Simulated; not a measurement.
# WH₃ (sextet): PBE, BLYP, r2SCAN, B97M-V, PBE0, B3LYP over vertical spin and charge gaps, def2-QZVPP

How well do these functionals follow the top wave-function level for WH₃ (sextet) over vertical spin and charge gaps?

The runs use an electronic-structure code, Gaussian basis; def2-QZVPP, all electrons in the functionals.

To be run: PBE, BLYP, r2SCAN, B97M-V, PBE0, B3LYP, at charge 0, sextet; charge 0, quartet; charge 0, octet; charge 1, quintet; charge 1, septet.

### 1 The geometry

The geometry is a PBE0/def2-TZVP stationary point (not a proven minimum). No spin-orbit coupling is included. Elements past krypton take def2 core potentials.

4 atoms, charge 0, spin multiplicity 6.

Atoms are counted from 1 here; the program's logs count them from 0.

Bond lengths: W1–H2 1.697 Å, W1–H3 1.809 Å, W1–H4 1.809 Å. Angles: H2–W1–H3 90.2°, H2–W1–H4 90.2°, H3–W1–H4 179.6°.

No dispersion term is added; B97M-V holds VV10 nonlocal correlation. B3LYP takes the VWN-RPA correlation.

The geometry shown and the zero of energy belong to the point charge 0, sextet. The yardstick, UCCSD(T), and other wave-function levels (R restricted, U unrestricted, valence and pair active spaces) come from earlier runs.

### 2 PBE, charge 0, sextet

Contents of in.yaml:

```yaml
crystal:
  periodic: [false, false, false]
  atoms:
    - {symbol: W, position_ang: [0.000000, -0.009090, 0.000000]}
    - {symbol: H, position_ang: [0.000000, 1.688316, 0.000000]}
    - {symbol: H, position_ang: [0.000000, -0.015207, 1.808801]}
    - {symbol: H, position_ang: [0.000000, -0.015207, -1.808801]}
basis:
  gaussian: {orbitals: "def2-QZVPP.json"}
magnetization: {spin_polarized: true, initial_magnetization: 5}
hamiltonian: {xc: {name: PBE}}
output: {orbitals: {seedname: orbitals}}
```

Started as:

```console
dft run in.yaml --threads 2 --pin off --events-out ev --progress --plain --max-ram 24576MiB --backend cuda --devices 0, --max-vram 18GiB
```

Log, shortened:

```text
Functional definition: PBE
  name "PBE"
  cite "Perdew, Burke & Ernzerhof, Phys. Rev. Lett. 77, 3865 (1996) doi:10.1103/PhysRevLett.77.3865"
  parent pbe
[...]
617 factors; their error is unknown
[...]
mean field -1869.56274142 eV, -68.7051635122 hartree, gradient 3.4e-5 eV, S^2 8.763388; 3 other end points of the search recorded, 0 dependent functions left out
reference -1869.56279586 eV, -68.7051655127 hartree; 11, 6 occupied and 160, 165 virtual orbitals, 617 factors
Total energy: -1869.56279586 eV, -68.7051655127 hartree
```

Wall time 6.5 s (1 × H100 (card shared with other runs) with 2 threads of AMD EPYC 7R13, shared host); peak host memory 0.78 GiB.

From the report: ⟨S²⟩ of the determinant 8.763 (pure sextet: 8.75).

### 3 PBE, charge 0, quartet

in.yaml, as its differences from that of step 2:

```diff
@@ -9,3 +9,3 @@
   gaussian: {orbitals: "def2-QZVPP.json"}
-magnetization: {spin_polarized: true, initial_magnetization: 5}
+magnetization: {spin_polarized: true, initial_magnetization: 3}
 hamiltonian: {xc: {name: PBE}}
```

Same command.

Log, shortened:

```text
Functional definition: PBE
  name "PBE"
  cite "Perdew, Burke & Ernzerhof, Phys. Rev. Lett. 77, 3865 (1996) doi:10.1103/PhysRevLett.77.3865"
  parent pbe
[...]
617 factors; their error is unknown
[...]
mean field -1870.17134432 eV, -68.7275292561 hartree, gradient 2.4e-6 eV, S^2 3.861509; 24 other end points of the search recorded, 0 dependent functions left out
reference -1870.17139050 eV, -68.7275309530 hartree; 10, 7 occupied and 161, 164 virtual orbitals, 617 factors
Total energy: -1870.17139050 eV, -68.7275309530 hartree
```

Run time: 31 s. Hardware: 1 × H100 (card shared with other runs) with 2 threads of AMD EPYC 7R13, shared host; peak host memory 0.8 GiB.

From the report: ⟨S²⟩ of the determinant 3.862 (pure quartet: 3.75).

From charge 0, sextet: -0.609 eV.

### 4 PBE, charge 0, octet

in.yaml, as its differences from that of step 3:

```diff
@@ -9,3 +9,3 @@
   gaussian: {orbitals: "def2-QZVPP.json"}
-magnetization: {spin_polarized: true, initial_magnetization: 3}
+magnetization: {spin_polarized: true, initial_magnetization: 7}
 hamiltonian: {xc: {name: PBE}}
```

Same command.

Log, shortened:

```text
Functional definition: PBE
  name "PBE"
  cite "Perdew, Burke & Ernzerhof, Phys. Rev. Lett. 77, 3865 (1996) doi:10.1103/PhysRevLett.77.3865"
  parent pbe
[...]
617 factors; their error is unknown
[...]
mean field -1865.12731707 eV, -68.5421646735 hartree, gradient 1.0e-5 eV, S^2 15.752637; 6 other end points of the search recorded, 0 dependent functions left out
reference -1865.12736958 eV, -68.5421666035 hartree; 12, 5 occupied and 159, 166 virtual orbitals, 617 factors
Total energy: -1865.12736958 eV, -68.5421666035 hartree
```

Run time: 18 s. Hardware: 1 × H100 (card shared with other runs) with 2 threads of AMD EPYC 7R13, shared host; peak host memory 0.78 GiB.

From the report: ⟨S²⟩ of the determinant 15.753 (pure octet: 15.75).

From charge 0, sextet: +4.435 eV.

### 5 PBE, charge 1, quintet

in.yaml, as its differences from that of step 4:

```diff
@@ -9,3 +9,4 @@
   gaussian: {orbitals: "def2-QZVPP.json"}
-magnetization: {spin_polarized: true, initial_magnetization: 7}
+total_charge: 1
+magnetization: {spin_polarized: true, initial_magnetization: 4}
 hamiltonian: {xc: {name: PBE}}
```

Launched as before.

Log, shortened:

```text
Functional definition: PBE
  name "PBE"
  cite "Perdew, Burke & Ernzerhof, Phys. Rev. Lett. 77, 3865 (1996) doi:10.1103/PhysRevLett.77.3865"
  parent pbe
[...]
617 factors; their error is unknown
[...]
mean field -1861.08683871 eV, -68.3936798328 hartree, gradient 1.3e-6 eV, S^2 6.008289; 19 other end points of the search recorded, 0 dependent functions left out
reference -1861.08688056 eV, -68.3936813705 hartree; 10, 6 occupied and 161, 165 virtual orbitals, 617 factors
Total energy: -1861.08688056 eV, -68.3936813705 hartree
```

It took 30 s on 1 × H100 (card shared with other runs) with 2 threads of AMD EPYC 7R13, shared host; peak host memory 0.81 GiB.

From the report: ⟨S²⟩ of the determinant 6.008 (pure quintet: 6.00).

From charge 0, sextet: +8.476 eV.

### 6 PBE, charge 1, septet

in.yaml, as its differences from that of step 5:

```diff
@@ -10,3 +10,3 @@
 total_charge: 1
-magnetization: {spin_polarized: true, initial_magnetization: 4}
+magnetization: {spin_polarized: true, initial_magnetization: 6}
 hamiltonian: {xc: {name: PBE}}
```

The command is unchanged.

Log, shortened:

```text
Functional definition: PBE
  name "PBE"
  cite "Perdew, Burke & Ernzerhof, Phys. Rev. Lett. 77, 3865 (1996) doi:10.1103/PhysRevLett.77.3865"
  parent pbe
[...]
617 factors; their error is unknown
[...]
mean field -1858.81999867 eV, -68.3103749976 hartree, gradient 5.0e-5 eV, S^2 12.003026; 3 other end points of the search recorded, 0 dependent functions left out
reference -1858.82004131 eV, -68.3103765645 hartree; 11, 5 occupied and 160, 166 virtual orbitals, 617 factors
Total energy: -1858.82004131 eV, -68.3103765645 hartree
```

Run time: 13 s. Hardware: 1 × H100 (card shared with other runs) with 2 threads of AMD EPYC 7R13, shared host; peak host memory 0.78 GiB.

From the report: ⟨S²⟩ of the determinant 12.003 (pure septet: 12.00).

From charge 0, sextet: +10.743 eV.

### 7 BLYP, charge 0, sextet

in.yaml, as its differences from that of step 6:

```diff
@@ -9,5 +9,3 @@
   gaussian: {orbitals: "def2-QZVPP.json"}
-total_charge: 1
-magnetization: {spin_polarized: true, initial_magnetization: 6}
-hamiltonian: {xc: {name: PBE}}
-output: {orbitals: {seedname: orbitals}}
+magnetization: {spin_polarized: true, initial_magnetization: 5}
+hamiltonian: {xc: {name: BLYP}}
```

The command is unchanged.

Log, shortened:

```text
Functional definition: BLYP
  name "BLYP"
  cite "Becke, Phys. Rev. A 38, 3098 (1988) doi:10.1103/PhysRevA.38.3098"
  cite "Lee, Yang & Parr, Phys. Rev. B 37, 785 (1988) doi:10.1103/PhysRevB.37.785"
[...]
617 factors; their error is unknown
[...]
mean field -1868.02304122 eV, -68.6485805732 hartree, gradient 3.6e-5 eV, S^2 8.759551; 6 other end points of the search recorded, 0 dependent functions left out
reference -1868.02336364 eV, -68.6485924221 hartree; 11, 6 occupied and 160, 165 virtual orbitals, 617 factors
Total energy: -1868.02336364 eV, -68.6485924221 hartree
```

Run time: 7.5 s. Hardware: 1 × H100 (card shared with other runs) with 2 threads of AMD EPYC 7R13, shared host; peak host memory 0.78 GiB.

From the report: ⟨S²⟩ of the determinant 8.760 (pure sextet: 8.75).

### 8 BLYP, charge 0, quartet

in.yaml, as its differences from that of step 7:

```diff
@@ -9,3 +9,3 @@
   gaussian: {orbitals: "def2-QZVPP.json"}
-magnetization: {spin_polarized: true, initial_magnetization: 5}
+magnetization: {spin_polarized: true, initial_magnetization: 3}
 hamiltonian: {xc: {name: BLYP}}
```

Launched as before.

Log, shortened:

```text
Functional definition: BLYP
  name "BLYP"
  cite "Becke, Phys. Rev. A 38, 3098 (1988) doi:10.1103/PhysRevA.38.3098"
  cite "Lee, Yang & Parr, Phys. Rev. B 37, 785 (1988) doi:10.1103/PhysRevB.37.785"
[...]
617 factors; their error is unknown
[...]
mean field -1868.89165652 eV, -68.6805015968 hartree, gradient 6.5e-6 eV, S^2 3.761883; 23 other end points of the search recorded, 0 dependent functions left out
reference -1868.89196417 eV, -68.6805129029 hartree; 10, 7 occupied and 161, 164 virtual orbitals, 617 factors
Total energy: -1868.89196417 eV, -68.6805129029 hartree
```

It took 19 s on 1 × H100 (card shared with other runs) with 2 threads of AMD EPYC 7R13, shared host; peak host memory 0.83 GiB.

From the report: ⟨S²⟩ of the determinant 3.762 (pure quartet: 3.75).

From charge 0, sextet: -0.869 eV.

### 9 BLYP, charge 0, octet

in.yaml, as its differences from that of step 8:

```diff
@@ -9,3 +9,3 @@
   gaussian: {orbitals: "def2-QZVPP.json"}
-magnetization: {spin_polarized: true, initial_magnetization: 3}
+magnetization: {spin_polarized: true, initial_magnetization: 7}
 hamiltonian: {xc: {name: BLYP}}
```

Launched as before.

Log, shortened:

```text
Functional definition: BLYP
  name "BLYP"
  cite "Becke, Phys. Rev. A 38, 3098 (1988) doi:10.1103/PhysRevA.38.3098"
  cite "Lee, Yang & Parr, Phys. Rev. B 37, 785 (1988) doi:10.1103/PhysRevB.37.785"
[...]
617 factors; their error is unknown
[...]
mean field -1863.31534853 eV, -68.4755760578 hartree, gradient 8.0e-6 eV, S^2 15.753857; 4 other end points of the search recorded, 0 dependent functions left out
reference -1863.31565309 eV, -68.4755872503 hartree; 12, 5 occupied and 159, 166 virtual orbitals, 617 factors
Total energy: -1863.31565309 eV, -68.4755872503 hartree
```

Wall time 18 s (1 × H100 (card shared with other runs) with 2 threads of AMD EPYC 7R13, shared host); peak host memory 0.79 GiB.

From the report: ⟨S²⟩ of the determinant 15.754 (pure octet: 15.75).

From charge 0, sextet: +4.708 eV.

### 10 BLYP, charge 1, quintet

in.yaml, as its differences from that of step 9:

```diff
@@ -9,3 +9,4 @@
   gaussian: {orbitals: "def2-QZVPP.json"}
-magnetization: {spin_polarized: true, initial_magnetization: 7}
+total_charge: 1
+magnetization: {spin_polarized: true, initial_magnetization: 4}
 hamiltonian: {xc: {name: BLYP}}
```

Launched as before.

Log, shortened:

```text
Functional definition: BLYP
  name "BLYP"
  cite "Becke, Phys. Rev. A 38, 3098 (1988) doi:10.1103/PhysRevA.38.3098"
  cite "Lee, Yang & Parr, Phys. Rev. B 37, 785 (1988) doi:10.1103/PhysRevB.37.785"
[...]
617 factors; their error is unknown
[...]
mean field -1859.83103903 eV, -68.3475300458 hartree, gradient 1.7e-6 eV, S^2 6.007049; 18 other end points of the search recorded, 0 dependent functions left out
reference -1859.83132932 eV, -68.3475407137 hartree; 10, 6 occupied and 161, 165 virtual orbitals, 617 factors
Total energy: -1859.83132932 eV, -68.3475407137 hartree
```

Wall time 61 s (1 × H100 (card shared with other runs) with 2 threads of AMD EPYC 7R13, shared host); peak host memory 0.8 GiB.

From the report: ⟨S²⟩ of the determinant 6.007 (pure quintet: 6.00).

From charge 0, sextet: +8.192 eV.

### 11 BLYP, charge 1, septet

in.yaml, as its differences from that of step 10:

```diff
@@ -10,3 +10,3 @@
 total_charge: 1
-magnetization: {spin_polarized: true, initial_magnetization: 4}
+magnetization: {spin_polarized: true, initial_magnetization: 6}
 hamiltonian: {xc: {name: BLYP}}
```

Launched as before.

Log, shortened:

```text
Functional definition: BLYP
  name "BLYP"
  cite "Becke, Phys. Rev. A 38, 3098 (1988) doi:10.1103/PhysRevA.38.3098"
  cite "Lee, Yang & Parr, Phys. Rev. B 37, 785 (1988) doi:10.1103/PhysRevB.37.785"
[...]
617 factors; their error is unknown
[...]
mean field -1857.29237889 eV, -68.2542360063 hartree, gradient 1.7e-5 eV, S^2 12.003997; 1 other end points of the search recorded, 0 dependent functions left out
reference -1857.29266643 eV, -68.2542465730 hartree; 11, 5 occupied and 160, 166 virtual orbitals, 617 factors
Total energy: -1857.29266643 eV, -68.2542465730 hartree
```

It took 14 s on 1 × H100 (card shared with other runs) with 2 threads of AMD EPYC 7R13, shared host; peak host memory 0.78 GiB.

From the report: ⟨S²⟩ of the determinant 12.004 (pure septet: 12.00).

From charge 0, sextet: +10.731 eV.

### 12 r2SCAN, charge 0, sextet

in.yaml, as its differences from that of step 11:

```diff
@@ -9,4 +9,3 @@
   gaussian: {orbitals: "def2-QZVPP.json"}
-total_charge: 1
-magnetization: {spin_polarized: true, initial_magnetization: 6}
-hamiltonian: {xc: {name: BLYP}}
+magnetization: {spin_polarized: true, initial_magnetization: 5}
+hamiltonian: {xc: {name: r2SCAN}}
```

Same command.

Log, shortened:

```text
Functional definition: r2SCAN
  name "r2SCAN"
  cite "Furness, Kaplan, Ning, Perdew & Sun, J. Phys. Chem. Lett. 11, 8208 (2020) doi:10.1021/acs.jpclett.0c02405"
  cite "Furness, Kaplan, Ning, Perdew & Sun, J. Phys. Chem. Lett. 11, 9248 (2020) doi:10.1021/acs.jpclett.0c03077"
  parent r2scan
[...]
617 factors; their error is unknown
[...]
mean field -1869.83599433 eV, -68.7152053712 hartree, gradient 2.6e-5 eV, S^2 8.771174; 3 other end points of the search recorded, 0 dependent functions left out
reference -1869.83601479 eV, -68.7152061233 hartree; 11, 6 occupied and 160, 165 virtual orbitals, 617 factors
Total energy: -1869.83601479 eV, -68.7152061233 hartree
```

It took 10 s on 1 × H100 (card shared with other runs) with 2 threads of AMD EPYC 7R13, shared host; peak host memory 0.82 GiB.

From the report: ⟨S²⟩ of the determinant 8.771 (pure sextet: 8.75).

### 13 r2SCAN, charge 0, quartet

in.yaml, as its differences from that of step 12:

```diff
@@ -9,3 +9,3 @@
   gaussian: {orbitals: "def2-QZVPP.json"}
-magnetization: {spin_polarized: true, initial_magnetization: 5}
+magnetization: {spin_polarized: true, initial_magnetization: 3}
 hamiltonian: {xc: {name: r2SCAN}}
```

The command is unchanged.

Log, shortened:

```text
Functional definition: r2SCAN
  name "r2SCAN"
  cite "Furness, Kaplan, Ning, Perdew & Sun, J. Phys. Chem. Lett. 11, 8208 (2020) doi:10.1021/acs.jpclett.0c02405"
  cite "Furness, Kaplan, Ning, Perdew & Sun, J. Phys. Chem. Lett. 11, 9248 (2020) doi:10.1021/acs.jpclett.0c03077"
  parent r2scan
[...]
617 factors; their error is unknown
[...]
mean field -1870.49527366 eV, -68.7394334399 hartree, gradient 6.2e-6 eV, S^2 3.773259; 17 other end points of the search recorded, 0 dependent functions left out
reference -1870.49529211 eV, -68.7394341180 hartree; 10, 7 occupied and 161, 164 virtual orbitals, 617 factors
Total energy: -1870.49529211 eV, -68.7394341180 hartree
```

Wall time 22 s (1 × H100 (card shared with other runs) with 2 threads of AMD EPYC 7R13, shared host); peak host memory 0.85 GiB.

From the report: ⟨S²⟩ of the determinant 3.773 (pure quartet: 3.75).

From charge 0, sextet: -0.659 eV.

### 14 r2SCAN, charge 0, octet

in.yaml, as its differences from that of step 13:

```diff
@@ -9,3 +9,3 @@
   gaussian: {orbitals: "def2-QZVPP.json"}
-magnetization: {spin_polarized: true, initial_magnetization: 3}
+magnetization: {spin_polarized: true, initial_magnetization: 7}
 hamiltonian: {xc: {name: r2SCAN}}
```

Launched as before.

Log, shortened:

```text
Functional definition: r2SCAN
  name "r2SCAN"
  cite "Furness, Kaplan, Ning, Perdew & Sun, J. Phys. Chem. Lett. 11, 8208 (2020) doi:10.1021/acs.jpclett.0c02405"
  cite "Furness, Kaplan, Ning, Perdew & Sun, J. Phys. Chem. Lett. 11, 9248 (2020) doi:10.1021/acs.jpclett.0c03077"
  parent r2scan
[...]
617 factors; their error is unknown
[...]
mean field -1865.54986006 eV, -68.5576928423 hartree, gradient 5.2e-5 eV, S^2 15.755426; 3 other end points of the search recorded, 0 dependent functions left out
reference -1865.54988277 eV, -68.5576936765 hartree; 12, 5 occupied and 159, 166 virtual orbitals, 617 factors
Total energy: -1865.54988277 eV, -68.5576936765 hartree
```

Run time: 15 s. Hardware: 1 × H100 (card shared with other runs) with 2 threads of AMD EPYC 7R13, shared host; peak host memory 0.82 GiB.

From the report: ⟨S²⟩ of the determinant 15.755 (pure octet: 15.75).

From charge 0, sextet: +4.286 eV.

### 15 r2SCAN, charge 1, quintet

in.yaml, as its differences from that of step 14:

```diff
@@ -9,3 +9,4 @@
   gaussian: {orbitals: "def2-QZVPP.json"}
-magnetization: {spin_polarized: true, initial_magnetization: 7}
+total_charge: 1
+magnetization: {spin_polarized: true, initial_magnetization: 4}
 hamiltonian: {xc: {name: r2SCAN}}
```

The command is unchanged.

Log, shortened:

```text
Functional definition: r2SCAN
  name "r2SCAN"
  cite "Furness, Kaplan, Ning, Perdew & Sun, J. Phys. Chem. Lett. 11, 8208 (2020) doi:10.1021/acs.jpclett.0c02405"
  cite "Furness, Kaplan, Ning, Perdew & Sun, J. Phys. Chem. Lett. 11, 9248 (2020) doi:10.1021/acs.jpclett.0c03077"
  parent r2scan
[...]
617 factors; their error is unknown
[...]
mean field -1861.34834638 eV, -68.4032900622 hartree, gradient 2.2e-6 eV, S^2 6.020057; 18 other end points of the search recorded, 0 dependent functions left out
reference -1861.34835988 eV, -68.4032905582 hartree; 10, 6 occupied and 161, 165 virtual orbitals, 617 factors
Total energy: -1861.34835988 eV, -68.4032905582 hartree
```

Wall time 50 s (1 × H100 (card shared with other runs) with 2 threads of AMD EPYC 7R13, shared host); peak host memory 0.85 GiB.

From the report: ⟨S²⟩ of the determinant 6.020 (pure quintet: 6.00).

From charge 0, sextet: +8.488 eV.

### 16 r2SCAN, charge 1, septet

in.yaml, as its differences from that of step 15:

```diff
@@ -10,3 +10,3 @@
 total_charge: 1
-magnetization: {spin_polarized: true, initial_magnetization: 4}
+magnetization: {spin_polarized: true, initial_magnetization: 6}
 hamiltonian: {xc: {name: r2SCAN}}
```

Launched as before.

Log, shortened:

```text
Functional definition: r2SCAN
  name "r2SCAN"
  cite "Furness, Kaplan, Ning, Perdew & Sun, J. Phys. Chem. Lett. 11, 8208 (2020) doi:10.1021/acs.jpclett.0c02405"
  cite "Furness, Kaplan, Ning, Perdew & Sun, J. Phys. Chem. Lett. 11, 9248 (2020) doi:10.1021/acs.jpclett.0c03077"
  parent r2scan
[...]
617 factors; their error is unknown
[...]
mean field -1859.15731168 eV, -68.3227710221 hartree, gradient 1.3e-5 eV, S^2 12.007032; 3 other end points of the search recorded, 0 dependent functions left out
reference -1859.15732562 eV, -68.3227715346 hartree; 11, 5 occupied and 160, 166 virtual orbitals, 617 factors
Total energy: -1859.15732562 eV, -68.3227715346 hartree
```

It took 12 s on 1 × H100 (card shared with other runs) with 2 threads of AMD EPYC 7R13, shared host; peak host memory 0.83 GiB.

From the report: ⟨S²⟩ of the determinant 12.007 (pure septet: 12.00).

From charge 0, sextet: +10.679 eV.

### 17 B97M-V, charge 0, sextet

in.yaml, as its differences from that of step 16:

```diff
@@ -9,4 +9,3 @@
   gaussian: {orbitals: "def2-QZVPP.json"}
-total_charge: 1
-magnetization: {spin_polarized: true, initial_magnetization: 6}
-hamiltonian: {xc: {name: r2SCAN}}
+magnetization: {spin_polarized: true, initial_magnetization: 5}
+hamiltonian: {xc: {name: B97M-V}}
```

Launched as before.

Log, shortened:

```text
Functional definition: B97M-V
  name "B97M-V"
  cite "Mardirossian & Head-Gordon, J. Chem. Phys. 142, 074111 (2015) doi:10.1063/1.4907719"
  cite "Becke, J. Chem. Phys. 107, 8554 (1997) doi:10.1063/1.475007"
  cite "Vydrov & Van Voorhis, J. Chem. Phys. 133, 244103 (2010) doi:10.1063/1.3521275"
  # Of w^i u^j: cxij and so on, Table III.
[...]
  gx(w, u) = cx00 + cx01*u + cx02*u^2 + (cx10 + cx11*u)*w
[...]
  gos(w, u) = cos00 + cos01*u + cos03*u^3 + cos10*w + cos32*w^3*u^2
[...]
      + integral(e_c_pw_mod_opposite_spin*gos(b97_w_opposite, b97_u_opposite)) + vv10(b, c)
617 factors; their error is unknown
[...]
mean field -1868.68462049 eV, -68.6728931631 hartree, gradient 4.5e-5 eV, S^2 8.768546; 3 other end points of the search recorded, 0 dependent functions left out
reference -1868.68469983 eV, -68.6728960786 hartree; 11, 6 occupied and 160, 165 virtual orbitals, 617 factors
Total energy: -1868.68469983 eV, -68.6728960786 hartree
```

It took 11 s on 1 × H100 (card shared with other runs) with 2 threads of AMD EPYC 7R13, shared host; peak host memory 0.9 GiB.

From the report: ⟨S²⟩ of the determinant 8.769 (pure sextet: 8.75).

### 18 B97M-V, charge 0, quartet

in.yaml, as its differences from that of step 17:

```diff
@@ -9,3 +9,3 @@
   gaussian: {orbitals: "def2-QZVPP.json"}
-magnetization: {spin_polarized: true, initial_magnetization: 5}
+magnetization: {spin_polarized: true, initial_magnetization: 3}
 hamiltonian: {xc: {name: B97M-V}}
```

Launched as before.

Log, shortened:

```text
Functional definition: B97M-V
  name "B97M-V"
  cite "Mardirossian & Head-Gordon, J. Chem. Phys. 142, 074111 (2015) doi:10.1063/1.4907719"
  cite "Becke, J. Chem. Phys. 107, 8554 (1997) doi:10.1063/1.475007"
  cite "Vydrov & Van Voorhis, J. Chem. Phys. 133, 244103 (2010) doi:10.1063/1.3521275"
  # Of w^i u^j: cxij and so on, Table III.
[...]
  gx(w, u) = cx00 + cx01*u + cx02*u^2 + (cx10 + cx11*u)*w
[...]
  gos(w, u) = cos00 + cos01*u + cos03*u^3 + cos10*w + cos32*w^3*u^2
[...]
      + integral(e_c_pw_mod_opposite_spin*gos(b97_w_opposite, b97_u_opposite)) + vv10(b, c)
617 factors; their error is unknown
[...]
mean field -1869.76693177 eV, -68.7126673690 hartree, gradient 2.9e-7 eV, S^2 3.769435; 16 other end points of the search recorded, 0 dependent functions left out
reference -1869.76699918 eV, -68.7126698461 hartree; 10, 7 occupied and 161, 164 virtual orbitals, 617 factors
Total energy: -1869.76699918 eV, -68.7126698461 hartree
```

Wall time 41 s (1 × H100 (card shared with other runs) with 2 threads of AMD EPYC 7R13, shared host); peak host memory 0.92 GiB.

From the report: ⟨S²⟩ of the determinant 3.769 (pure quartet: 3.75).

From charge 0, sextet: -1.082 eV.

[end of part 1 of 2]
